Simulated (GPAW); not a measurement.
# Mg3GaO4 (Pm-3m) in GPAW: notebook, part 2 of 2

GPAW 26.7.0. The steps go on from the part before.

### 3 Band structure, LDA

File run.py:

```python
from ase import Atoms
from ase.dft.bandgap import bandgap
from ase.io import write
from ase.units import GPa
from gpaw import GPAW, PW

atoms = Atoms(['Ga', 'Mg', 'Mg', 'Mg', 'O', 'O', 'O', 'O'],
              cell=[[4.363491, 0.0, 0.0],
                    [0.0, 4.363491, 0.0],
                    [0.0, 0.0, 4.363491]],
              scaled_positions=[[0.0, 0.0, 0.0],
                                [0.5, 0.5, 0.0],
                                [0.5, 0.0, 0.5],
                                [0.0, 0.5, 0.5],
                                [0.0, 0.5, 0.0],
                                [0.0, 0.0, 0.5],
                                [0.5, 0.5, 0.5],
                                [0.5, 0.0, 0.0]],
              pbc=True)

calc = GPAW(mode=PW(800),
            xc='LDA',
            kpts={'size': (5, 5, 5), 'gamma': True},
            occupations={'name': 'fermi-dirac', 'width': 0.05},
            nbands=48,
            convergence={'density': 1e-05, 'energy': 1e-05},
            maxiter=150,
            txt='gpaw.txt')
atoms.calc = calc
energy = atoms.get_potential_energy()
forces = atoms.get_forces()
stress = atoms.get_stress()
calc.write('gs.gpw')
write('result.traj', atoms)
print(f'Energy: {energy:.6f} eV')
print('Forces (eV/A):')
print(forces.round(4))
print('Stress (GPa):', (stress / GPa).round(3))
print('Fermi level:', round(calc.get_fermi_level(), 4), 'eV')
print(f'Gap: {bandgap(calc)[0]:.4f} eV, direct: {bandgap(calc, direct=True)[0]:.4f} eV')

path = atoms.cell.bandpath('GXMGRX,MR', npoints=60, eps=1e-4)
bs_calc = calc.fixed_density(kpts=path, symmetry='off', nbands=69,
                             convergence={'bands': 'CBM+6.0', 'eigenstates': 1e-6}, txt='bands.txt')
bs = bs_calc.band_structure()
bs.write('bs.json')
print(f'Gap on the path: {bandgap(bs_calc)[0]:.4f} eV')
```

Potentials or basis: the program's PAW data sets (release 1.2.1) made for this functional, pw.

Run with:

```bash
OMP_NUM_THREADS=1 python run.py
```

gpaw.txt:

```text
__  _  _
 | _ |_)|_||  |
 |__||  | ||/\| - 26.7.0

Input parameters:
  mode=PW(ecut=800.0),
  convergence={'density': 1e-05, 'energy': 1e-05},
  kpts=MonkhorstPack(size=(5, 5, 5), gamma=True),
  maxiter=150,
  nbands=48,
  occupations=Occupations(name='fermi-dirac', width=0.05),
  xc=XC(name='LDA')

Diagonalizing LCAO Hamiltonian
Converting LCAO to pw mode
    .----------.
   /|          |
  / |          |
 *  |          |
 |Mg|   O      |
 |  .----------.
 O /  Mg      /
 |/     Mg   /
 Ga---O-----*

Atoms  # Å, Bohr magnetons
|   | symbol |        x |        y |        z |    initial magnetic moments |
|---|--------|----------|----------|----------|-----------------------------|
| 0 |     Ga | 0.000000 | 0.000000 | 0.000000 | ( 0.0000,  0.0000,  0.0000) |
| 1 |     Mg | 2.181745 | 2.181745 | 0.000000 | ( 0.0000,  0.0000,  0.0000) |
| 2 |     Mg | 2.181745 | 0.000000 | 2.181745 | ( 0.0000,  0.0000,  0.0000) |
| 3 |     Mg | 0.000000 | 2.181745 | 2.181745 | ( 0.0000,  0.0000,  0.0000) |
| 4 |      O | 0.000000 | 2.181745 | 0.000000 | ( 0.0000,  0.0000,  0.0000) |
| 5 |      O | 0.000000 | 0.000000 | 2.181745 | ( 0.0000,  0.0000,  0.0000) |
| 6 |      O | 2.181745 | 2.181745 | 2.181745 | ( 0.0000,  0.0000,  0.0000) |
| 7 |      O | 2.181745 | 0.000000 | 0.000000 | ( 0.0000,  0.0000,  0.0000) |

Unit cell  # Å
| periodic |        x |        y |        z |  lengths |    angles |
|----------|----------|----------|----------|----------|-----------|
|      yes | 4.363491 | 0.000000 | 0.000000 | 4.363491 | 90.000000 |
|      yes | 0.000000 | 4.363491 | 0.000000 | 4.363491 | 90.000000 |
|      yes | 0.000000 | 0.000000 | 4.363491 | 4.363491 | 90.000000 |

Number of symmetries: 48
Symmetry operations  # r_c * U_cc + t_c -> r_c
|    | kind |            matrix            |
|----|------|------------------------------|
|  0 |  E   |  1, 0, 0,  0, 1, 0,  0, 0, 1 |
|  1 |  σ   |  1, 0, 0,  0, 1, 0,  0, 0,-1 |
|  2 |  σ   |  1, 0, 0,  0, 0, 1,  0, 1, 0 |
|  3 |  C4  |  1, 0, 0,  0, 0, 1,  0,-1, 0 |
|  4 |  C4  |  1, 0, 0,  0, 0,-1,  0, 1, 0 |
|  5 |  σ   |  1, 0, 0,  0, 0,-1,  0,-1, 0 |
|  6 |  σ   |  1, 0, 0,  0,-1, 0,  0, 0, 1 |
|  7 |  C2  |  1, 0, 0,  0,-1, 0,  0, 0,-1 |
|  8 |  σ   |  0, 1, 0,  1, 0, 0,  0, 0, 1 |
|  9 |  C2  |  0, 1, 0,  1, 0, 0,  0, 0,-1 |
| 10 |  C3  |  0, 1, 0,  0, 0, 1,  1, 0, 0 |
| 11 |  S6  |  0, 1, 0,  0, 0, 1, -1, 0, 0 |
| 12 |  S6  |  0, 1, 0,  0, 0,-1,  1, 0, 0 |
| 13 |  C3  |  0, 1, 0,  0, 0,-1, -1, 0, 0 |
| 14 |  C4  |  0, 1, 0, -1, 0, 0,  0, 0, 1 |
| 15 |  S4  |  0, 1, 0, -1, 0, 0,  0, 0,-1 |
| 16 |  C3  |  0, 0, 1,  1, 0, 0,  0, 1, 0 |
| 17 |  S6  |  0, 0, 1,  1, 0, 0,  0,-1, 0 |
| 18 |  σ   |  0, 0, 1,  0, 1, 0,  1, 0, 0 |
| 19 |  C4  |  0, 0, 1,  0, 1, 0, -1, 0, 0 |
[... 140 lines left out ...]
    |    s |        |       3.459 |    0.688 |
    |    p |        |      18.016 |    0.598 |
    |    d |        |       0.000 |    0.619 |

    Using partial waves for O as LCAO basis

Reference energy: -77201.378426  # eV

eigensolver:
  PPCG
  Converge bands: occupied
  niter=2

density mixing:
  MSR1-Mixer
  Pratt-step length: 0.05
  Maximum mixing coefficient: 0.75
  Old densities: 10
  SVD Regularization: 0.005
  Good broyden scale: 1.0
  Trust region scale: 1.0
  Backstep threshold: 4.0
  History deletion threshold: 6.0
  Fourier metric: weight=20.0, sigma=0.015

occupation numbers:
  Fermi-Dirac:
    width: 0.0500  # eV

poisson solver:
  ecut: 6400.0  # eV

xc functional:
  name: None

convergence criteria:
- Maximum integral of absolute [dens]ity change: 1e-05 electrons / valence electron
- Maximum [total energy] change in last 3 cyles: 1e-05 eV / valence electron
- Maximum integral of absolute [eigenst]ate change: 4e-08 eV^2 / valence electron
maximum number of iterations: 150

SCF iterations
|iter     | |      energy | eigst |  dens |
|---------|-|-------------|-------|-------|
|iter:   1| |  -56.984480 | +0.33 |       |
|iter:   2| |  -55.565130 | -1.67 | -0.94 |
|iter:   3| |  -51.905426 | -1.30 | -1.00 |
|iter:   4| |  -51.818305 | -2.84 | -1.52 |
|iter:   5| |  -51.801844 | -3.22 | -1.78 |
|iter:   6| |  -51.801083 | -4.69 | -2.71 |
|iter:   7| |  -51.801059 | -5.96 | -3.09 |
|iter:   8| |  -51.801062c| -6.69 | -3.46 |
|iter:   9| |  -51.801062c| -8.13c| -4.42 |
|iter:  10| |  -51.801062c| -8.20c| -5.42c|

Converged in 10 steps
Energy contributions relative to reference atoms: (reference = -77201.378426)

Energy contributions:
  Kinetic:          43.338822
  Coulomb:         -39.259925
  Zero:              0.623346
  External:          0.000000
  Xc:              -56.497084
  Entropy:          -0.012441
  Spinorbit:         0.000000
  ----------------------------
  Free energy:     -51.807282
  Extrapolated:    -51.801062

dipole moment: (-42.016467, -42.016467, -42.016467)  # |e|*Ang

Fermi level: 8.333
Eigenvalues  # (at kpt = [0.000, 0.000, 0.000])
| band index |      eig [eV] | occ [0-2] |
|------------|---------------|-----------|
|          0 |       -67.944 |     2.000 |
|        ... |               |           |
|         21 |         2.412 |     2.000 |
|         22 |         2.701 |     2.000 |
|         23 |         2.701 |     2.000 |
|         24 |         2.701 |     2.000 |
|         25 |         3.896 |     2.000 |
|         26 |         3.896 |     2.000 |
[... 8 lines left out ...]
|         35 |        15.123 |     0.000 |
|         36 |        15.123 |     0.000 |
|        ... |               |           |
|         47 |        23.539 |     0.000 |

No gap
No difference between direct/indirect transitions

Forces  # eV/Ang
|        x |        y |        z |
|----------|----------|----------|
| -0.00000 | -0.00000 | -0.00000 |  # Ga   0
|  0.00000 | -0.00000 |  0.00000 |  # Mg   1
|  0.00000 |  0.00000 | -0.00000 |  # Mg   2
|  0.00000 |  0.00000 |  0.00000 |  # Mg   3
|  0.00000 | -0.00000 | -0.00000 |  # O    4
| -0.00000 | -0.00000 | -0.00000 |  # O    5
|  0.00000 |  0.00000 |  0.00000 |  # O    6
| -0.00000 |  0.00000 |  0.00000 |  # O    7

Stress tensor  # eV/Ang^3
|        x |        y |        z |
|----------|----------|----------|
| 0.059446 | 0.000000 | 0.000000 |
| 0.000000 | 0.059446 | 0.000000 |
| 0.000000 | 0.000000 | 0.059446 |

# Writing to gs.gpw (mode='')
```

Run time: 4 min. Hardware: 1 thread of Arm Neoverse V1, shared host; peak memory 0.65 GiB.

What came out:

- Free energy: -51.8073 eV
- Pressure: -9.5 GPa
- Band gap along the path: none (metal or under the smearing width)

Levels at the corners of the path, in eV from the Fermi level:
```csv
point,band 26,band 27,band 28,band 29,band 30,band 31
Γ,-4.44,-4.44,-4.44,-3.66,0.93,4.33
X,-5.30,-4.98,-4.98,-0.21,2.42,4.36
M,-4.92,-4.92,-4.72,1.63,2.96,2.96
Γ,-4.44,-4.44,-4.44,-3.66,0.93,4.33
R,-4.84,-4.72,-4.72,1.61,1.61,1.61
X,-5.30,-4.98,-4.98,-0.21,2.42,4.36
M,-4.92,-4.92,-4.72,1.63,2.96,2.96
R,-4.84,-4.72,-4.72,1.61,1.61,1.61
```

Caveat: the data sets keep Ga 3d, Li 1s and Be 1s frozen, and some such compounds lay over 1.5 % in volume off other programs; an odd number of electrons without spin polarisation forces a metal; a magnetic or distorted state may lie lower.

### 4 Equation of state, LDA

File run.py:

```python
from ase import Atoms
from ase.eos import EquationOfState
from ase.io import Trajectory
from ase.units import GPa
from gpaw import GPAW, PW

atoms = Atoms(['Ga', 'Mg', 'Mg', 'Mg', 'O', 'O', 'O', 'O'],
              cell=[[4.363491, 0.0, 0.0],
                    [0.0, 4.363491, 0.0],
                    [0.0, 0.0, 4.363491]],
              scaled_positions=[[0.0, 0.0, 0.0],
                                [0.5, 0.5, 0.0],
                                [0.5, 0.0, 0.5],
                                [0.0, 0.5, 0.5],
                                [0.0, 0.5, 0.0],
                                [0.0, 0.0, 0.5],
                                [0.5, 0.5, 0.5],
                                [0.5, 0.0, 0.0]],
              pbc=True)

traj = Trajectory('eos.traj', 'w')
volumes, energies = [], []
for x in [0.94, 0.96, 0.98, 1.0, 1.02, 1.04, 1.06]:
    a = atoms.copy()
    a.set_cell(atoms.cell * x**(1 / 3), scale_atoms=True)
    calc = GPAW(mode=PW(800),
                xc='LDA',
                kpts={'size': (5, 5, 5), 'gamma': True},
                occupations={'name': 'fermi-dirac', 'width': 0.05},
                nbands=48,
                convergence={'density': 1e-05, 'energy': 1e-05},
                maxiter=150,
                txt=f'eos-{x:.2f}.txt')
    a.calc = calc
    energies.append(a.get_potential_energy(force_consistent=True))
    volumes.append(a.get_volume())
    p = -a.get_stress()[:3].mean() / GPa
    calc.write(f'eos-{x:.2f}.gpw')
    traj.write(a)
    print(f'{x:.2f} {volumes[-1]:10.4f} A^3 {energies[-1]:14.6f} eV {p:9.3f} GPa', flush=True)

v0, e0, B = EquationOfState(volumes, energies, eos='birchmurnaghan').fit()
print(f'V0 = {v0:.4f} A^3, E0 = {e0:.6f} eV, B0 = {B / GPa:.2f} GPa')
```

Run with:

```bash
OMP_NUM_THREADS=1 python run.py
```

Run time: 5 min. Hardware: 1 thread of Arm Neoverse V1, shared host; peak memory 0.37 GiB.

The run converged. Its results:

```
Equilibrium volume : 9.75 Å³/atom (rough: see the caveat)
Bulk modulus       : 171 GPa (rough)
```

Energy against volume, from the lowest point:
```csv
volume (Å³/atom),energy (meV/atom)
9.762,0.00
9.970,2.49
10.177,9.14
10.385,19.56
10.593,33.36
10.801,50.15
11.008,69.59
```

Caveat: the data sets keep Ga 3d, Li 1s and Be 1s frozen, and some such compounds lay over 1.5 % in volume off other programs; the minimum lies near or beyond the end of the volumes run.

### 5 Band structure, r2SCAN

File run.py:

```python
from ase import Atoms
from ase.dft.bandgap import bandgap
from ase.io import write
from ase.units import GPa
from gpaw import GPAW, PW

atoms = Atoms(['Ga', 'Mg', 'Mg', 'Mg', 'O', 'O', 'O', 'O'],
              cell=[[4.363491, 0.0, 0.0],
                    [0.0, 4.363491, 0.0],
                    [0.0, 0.0, 4.363491]],
              scaled_positions=[[0.0, 0.0, 0.0],
                                [0.5, 0.5, 0.0],
                                [0.5, 0.0, 0.5],
                                [0.0, 0.5, 0.5],
                                [0.0, 0.5, 0.0],
                                [0.0, 0.0, 0.5],
                                [0.5, 0.5, 0.5],
                                [0.5, 0.0, 0.0]],
              pbc=True)

calc = GPAW(mode=PW(800),
            xc='MGGA_X_R2SCAN+MGGA_C_R2SCAN',
            kpts={'size': (5, 5, 5), 'gamma': True},
            occupations={'name': 'fermi-dirac', 'width': 0.05},
            nbands=48,
            convergence={'density': 1e-05, 'energy': 1e-05},
            maxiter=150,
            txt='gpaw.txt')
atoms.calc = calc
energy = atoms.get_potential_energy()
forces = atoms.get_forces()
stress = atoms.get_stress()
calc.write('gs.gpw')
write('result.traj', atoms)
print(f'Energy: {energy:.6f} eV')
print('Forces (eV/A):')
print(forces.round(4))
print('Stress (GPa):', (stress / GPa).round(3))
print('Fermi level:', round(calc.get_fermi_level(), 4), 'eV')
print(f'Gap: {bandgap(calc)[0]:.4f} eV, direct: {bandgap(calc, direct=True)[0]:.4f} eV')

path = atoms.cell.bandpath('GXMGRX,MR', npoints=60, eps=1e-4)
bs_calc = calc.fixed_density(kpts=path, symmetry='off', nbands=69,
                             convergence={'bands': 'CBM+6.0', 'eigenstates': 1e-6}, txt='bands.txt')
bs = bs_calc.band_structure()
bs.write('bs.json')
print(f'Gap on the path: {bandgap(bs_calc)[0]:.4f} eV')
```

Potentials or basis: GPAW PAW data sets (gpaw-data 1.2.1), pw.

Run with:

```bash
OMP_NUM_THREADS=1 python run.py
```

Wall time 11 min (1 thread of Arm Neoverse V1, shared host); peak memory 0.73 GiB.

The run converged. Its results:

```yaml
Free_energy: -66.8898 eV
Pressure: -5.0 GPa
Band_gap_along_the_path: none (metal or under the smearing width)
```

Levels at the corners of the path, in eV from the Fermi level:
| point | band 24 | band 25 | band 26 | band 27 | band 28 | band 29 | band 30 | band 31 | band 32 | band 33 |
| --- | --- | --- | --- | --- | --- | --- | --- | --- | --- | --- |
| Γ | -6.27 | -6.27 | -5.06 | -5.06 | -5.06 | -3.72 | 1.38 | 5.07 | 5.07 | 5.13 |
| X | -6.62 | -5.92 | -5.92 | -5.61 | -5.61 | -0.26 | 2.73 | 4.94 | 6.12 | 6.12 |
| M | -6.66 | -5.61 | -5.56 | -5.56 | -5.31 | 1.70 | 3.19 | 3.19 | 4.54 | 5.77 |
| Γ | -6.27 | -6.27 | -5.06 | -5.06 | -5.06 | -3.72 | 1.38 | 5.07 | 5.07 | 5.13 |
| R | -5.49 | -5.49 | -5.49 | -5.31 | -5.31 | 1.83 | 1.83 | 1.83 | 3.20 | 3.49 |
| X | -6.62 | -5.92 | -5.92 | -5.61 | -5.61 | -0.26 | 2.73 | 4.94 | 6.12 | 6.12 |
| M | -6.66 | -5.61 | -5.56 | -5.56 | -5.31 | 1.70 | 3.19 | 3.19 | 4.54 | 5.77 |
| R | -5.49 | -5.49 | -5.49 | -5.31 | -5.31 | 1.83 | 1.83 | 1.83 | 3.20 | 3.49 |

Caveat: the data sets keep Ga 3d, Li 1s and Be 1s frozen, and some such compounds lay over 1.5 % in volume off other programs; the PAW data sets were made with another functional, which shifts forces and pressure a little; an odd number of electrons without spin polarisation forces a metal; a magnetic or distorted state may lie lower.

### 6 Overview

```tsv
task	level	potentials or basis	band path	band points	pressure (GPa)
band structure	PBEsol	PAW data sets generated in the run's folder for this functional, pw	GXMGRX,MR	60	-4.1
band structure	LDA	the program's PAW data sets (release 1.2.1) made for this functional, pw	GXMGRX,MR	60	-9.5
equation of state	LDA	the program's PAW data sets (release 1.2.1) made for this functional, pw	-	-	-
band structure	r2SCAN	GPAW PAW data sets (gpaw-data 1.2.1), pw	GXMGRX,MR	60	-5.0
```

Alike in all rows: no spin polarisation; cell as given; k mesh 5 × 5 × 5; cutoff (eV) 800; smearing fermi-dirac 0.05 eV.

Caveats: the data sets keep Ga 3d, Li 1s and Be 1s frozen, and some such compounds lay over 1.5 % in volume off other programs; an odd number of electrons without spin polarisation forces a metal (some runs); a magnetic or distorted state may lie lower (some runs); the minimum lies near or beyond the end of the volumes run (some runs); the PAW data sets were made with another functional, which shifts forces and pressure a little (some runs).

Total energies depend on the potentials used, so only differences within one code and one set of settings carry meaning.
